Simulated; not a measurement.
**GaBHS (quartet): geometry optimisation**

Where does this start of GaBHS (quartet) end when it is relaxed?

The runs use an electronic-structure code, Gaussian basis; UKS PBE0/def2-TZVP.

## 1. The starting structure

4 atoms, charge 0, spin multiplicity 4.

Atoms are counted from 1 here; the program's logs count them from 0.

Bond lengths: B1–Ga2 1.986 Å, Ga2–S3 2.237 Å, Ga2–H4 1.598 Å. Angles: B1–Ga2–S3 107.9°, B1–Ga2–H4 138.5°, S3–Ga2–H4 113.6°.

The start was built by rule and, where that kept it together, relaxed with GFN2-xTB. Sticks and bond lists go by distance. No spin-orbit coupling is included. 

## 2. The run

in.yaml

```yaml
crystal:
  periodic: [false, false, false]
  atoms:
    - {symbol: B, position_ang: [-1.907629, -0.847880, -0.011920]}
    - {symbol: Ga, position_ang: [-0.395424, 0.439830, 0.004950]}
    - {symbol: S, position_ang: [1.508368, -0.734064, -0.007507]}
    - {symbol: H, position_ang: [-0.170970, 2.021842, 0.024223]}
basis:
  gaussian: {orbitals: def2-TZVP}
magnetization: {spin_polarized: true, initial_magnetization: 3}
hamiltonian: {xc: pbe0}
relax: {f_tol: 0.004, max_steps: 80}
```

On the command line:

```bash
$ dft run in.yaml --threads 1 --pin off --events-out ev --progress --plain --max-ram 2176MiB
```

Output:

```text
Functional definition: PBE0
  name "PBE0"
  cite "Adamo & Barone, J. Chem. Phys. 110, 6158 (1999) doi:10.1063/1.478522"
  cite "Perdew, Burke & Ernzerhof, Phys. Rev. Lett. 77, 3865 (1996) doi:10.1103/PhysRevLett.77.3865"
  parent pbe
  parameter a = 0.25
  parameter kappa = 0.804
  parameter beta = 0.06672455060314922
  exchange = (1 - a)*pbe_x(kappa = kappa, mu = beta*pi^2/3) + a*exact_x
  correlation = pbe_c(beta = beta)
897 factors; their error is unknown
mean field evaluation 1: about -63888.7635 eV, gradient 1.6e1 eV
mean field evaluation 2: about -63888.8863 eV, gradient 2.0e1 eV
mean field evaluation 4: about -63889.6338 eV, gradient 8.0e-1 eV
mean field evaluation 8: about -63889.6422 eV, gradient 7.3e-2 eV
mean field evaluation 16: about -63889.8534 eV, gradient 1.1e-3 eV
mean field evaluation 32: about -63889.8045 eV, gradient 9.5e-1 eV
mean field -63889.85340497 eV, -2347.9088065345 hartree, gradient 1.2e-5 eV, S^2 3.759470; 2 other end points of the search recorded, 0 dependent functions left out
the calculation of the forces begins
reference -63889.85343316 eV, -2347.9088075705 hartree; 28, 25 occupied and 94, 97 virtual orbitals, 897 factors
relax step   1: F+E_penalty+E_count = -63889.85340497 eV  Δ(F+E_penalty+E_count) = +0.000e0 eV  max|allowed force component| = 9.681e-1 eV/Å  Δτ_max = 0.0000 Å  (82 SCF iters, accepted)
these checks for a lower state are left out or cut short: starts, cluster_reference, orbital_swaps, neighbouring_geometries, increment
897 factors; their error is unknown
mean field -63889.89574584 eV, -2347.9103625327 hartree, gradient 1.8e-5 eV, S^2 3.759308; 0 other end points of the search recorded, 0 dependent functions left out
the calculation of the forces begins
reference -63889.89577412 eV, -2347.9103635723 hartree; 28, 25 occupied and 94, 97 virtual orbitals, 897 factors
relax step   2: F+E_penalty+E_count = -63889.89574584 eV  Δ(F+E_penalty+E_count) = -4.234e-2 eV  max|allowed force component| = 4.048e-1 eV/Å  Δτ_max = 0.0581 Å  (56 SCF iters, accepted)
these checks for a lower state are left out or cut short: starts, cluster_reference, orbital_swaps, neighbouring_geometries, increment
897 factors; their error is unknown
mean field -63889.90572303 eV, -2347.9107291877 hartree, gradient 3.0e-6 eV, S^2 3.759186; 0 other end points of the search recorded, 0 dependent functions left out
the calculation of the forces begins
reference -63889.90575140 eV, -2347.9107302305 hartree; 28, 25 occupied and 94, 97 virtual orbitals, 897 factors
relax step   3: F+E_penalty+E_count = -63889.90572303 eV  Δ(F+E_penalty+E_count) = -9.977e-3 eV  max|allowed force component| = 7.533e-2 eV/Å  Δτ_max = 0.0436 Å  (60 SCF iters, accepted)
these checks for a lower state are left out or cut short: starts, cluster_reference, orbital_swaps, neighbouring_geometries, increment
897 factors; their error is unknown
mean field evaluation 64: about -63889.9071 eV, gradient 2.6e-5 eV
mean field -63889.90710882 eV, -2347.9107801146 hartree, gradient 5.3e-6 eV, S^2 3.759103; 0 other end points of the search recorded, 0 dependent functions left out
the calculation of the forces begins
reference -63889.90713723 eV, -2347.9107811588 hartree; 28, 25 occupied and 94, 97 virtual orbitals, 897 factors
relax step   4: F+E_penalty+E_count = -63889.90710882 eV  Δ(F+E_penalty+E_count) = -1.386e-3 eV  max|allowed force component| = 5.449e-2 eV/Å  Δτ_max = 0.0296 Å  (55 SCF iters, accepted)
these checks for a lower state are left out or cut short: starts, cluster_reference, orbital_swaps, neighbouring_geometries, increment
897 factors; their error is unknown
mean field -63889.90748952 eV, -2347.9107941050 hartree, gradient 6.8e-6 eV, S^2 3.759066; 0 other end points of the search recorded, 0 dependent functions left out
the calculation of the forces begins
reference -63889.90751794 eV, -2347.9107951496 hartree; 28, 25 occupied and 94, 97 virtual orbitals, 897 factors
relax step   5: F+E_penalty+E_count = -63889.90748952 eV  Δ(F+E_penalty+E_count) = -3.807e-4 eV  max|allowed force component| = 1.237e-2 eV/Å  Δτ_max = 0.0170 Å  (59 SCF iters, accepted)
these checks for a lower state are left out or cut short: starts, cluster_reference, orbital_swaps, neighbouring_geometries, increment
897 factors; their error is unknown
mean field -63889.90750774 eV, -2347.9107947749 hartree, gradient 1.4e-5 eV, S^2 3.759063; 0 other end points of the search recorded, 0 dependent functions left out
the calculation of the forces begins
reference -63889.90753617 eV, -2347.9107958197 hartree; 28, 25 occupied and 94, 97 virtual orbitals, 897 factors
relax step   6: F+E_penalty+E_count = -63889.90750774 eV  Δ(F+E_penalty+E_count) = -1.823e-5 eV  max|allowed force component| = 5.801e-4 eV/Å  Δτ_max = 0.0028 Å  (50 SCF iters, accepted)
897 factors; their error is unknown
mean field evaluation 96: about -63889.6870 eV, gradient 7.6e-1 eV
mean field -63889.90750774 eV, -2347.9107947749 hartree, gradient 1.4e-5 eV, S^2 3.759063; 3 other end points of the search recorded, 0 dependent functions left out
the calculation of the forces begins
reference -63889.90753617 eV, -2347.9107958197 hartree; 28, 25 occupied and 94, 97 virtual orbitals, 897 factors
Total energy: -63889.90753617 eV, -2347.9107958197 hartree
Atom 0 at    -1.982604    -0.751380    -0.010823 Å, force    -0.000050     0.000135     0.000002 eV/Å
Atom 1 at    -0.305993     0.398461     0.004531 Å, force    -0.000419    -0.000580    -0.000007 eV/Å
Atom 2 at     1.585295    -0.724480    -0.007323 Å, force     0.000322     0.000071     0.000001 eV/Å
Atom 3 at    -0.262353     1.957126     0.023361 Å, force     0.000147     0.000374     0.000005 eV/Å
Dipole moment:    -0.192559     0.127272     0.001363 e Å
```

It took 2 min on 1 thread of Arm Neoverse V1, shared host; peak memory 0.46 GiB.

The steps of the relaxation:

| step | energy from step 1 (eV) | largest force component (eV/Å) |
| --- | --- | --- |
| 1 | 0.0000 | 0.9681 |
| 2 | -0.0423 | 0.4048 |
| 3 | -0.0523 | 0.0753 |
| 4 | -0.0537 | 0.0545 |
| 5 | -0.0541 | 0.0124 |
| 6 | -0.0541 | 0.0006 |

Bonds that changed most:

| bond | before (Å) | after (Å) | change (Å) |
| --- | --- | --- | --- |
| B1–Ga2 | 1.986 | 2.033 | +0.047 |
| Ga2–H4 | 1.598 | 1.559 | -0.039 |
| Ga2–S3 | 2.237 | 2.200 | -0.037 |

Mulliken charges at the end point, from the report:

| atom | value (e) |
| --- | --- |
| B1 | 0.04 |
| Ga2 | 0.19 |
| S3 | -0.19 |
| H4 | -0.04 |

At the end: Bond lengths: B1–Ga2 2.033 Å, Ga2–S3 2.200 Å, Ga2–H4 1.559 Å. Angles: B1–Ga2–S3 114.9°, B1–Ga2–H4 126.0°, S3–Ga2–H4 119.1°.

## 3. Results

| quantity | value |
| --- | --- |
| steps | 6 |
| energy gained | 0.054 eV |
| shift from the start (rms) | 0.104 Å |
| total energy | -63889.9075 eV |
| dipole moment | 1.11 D |
| ⟨S²⟩ | 3.759 |

What this shows: The bonds of the start are those of the end. B1–Ga2 went from 1.986 to 2.033 Å. No vibrations were run, so this is a stationary point, not a proven minimum, and this spin need not be the ground state's.
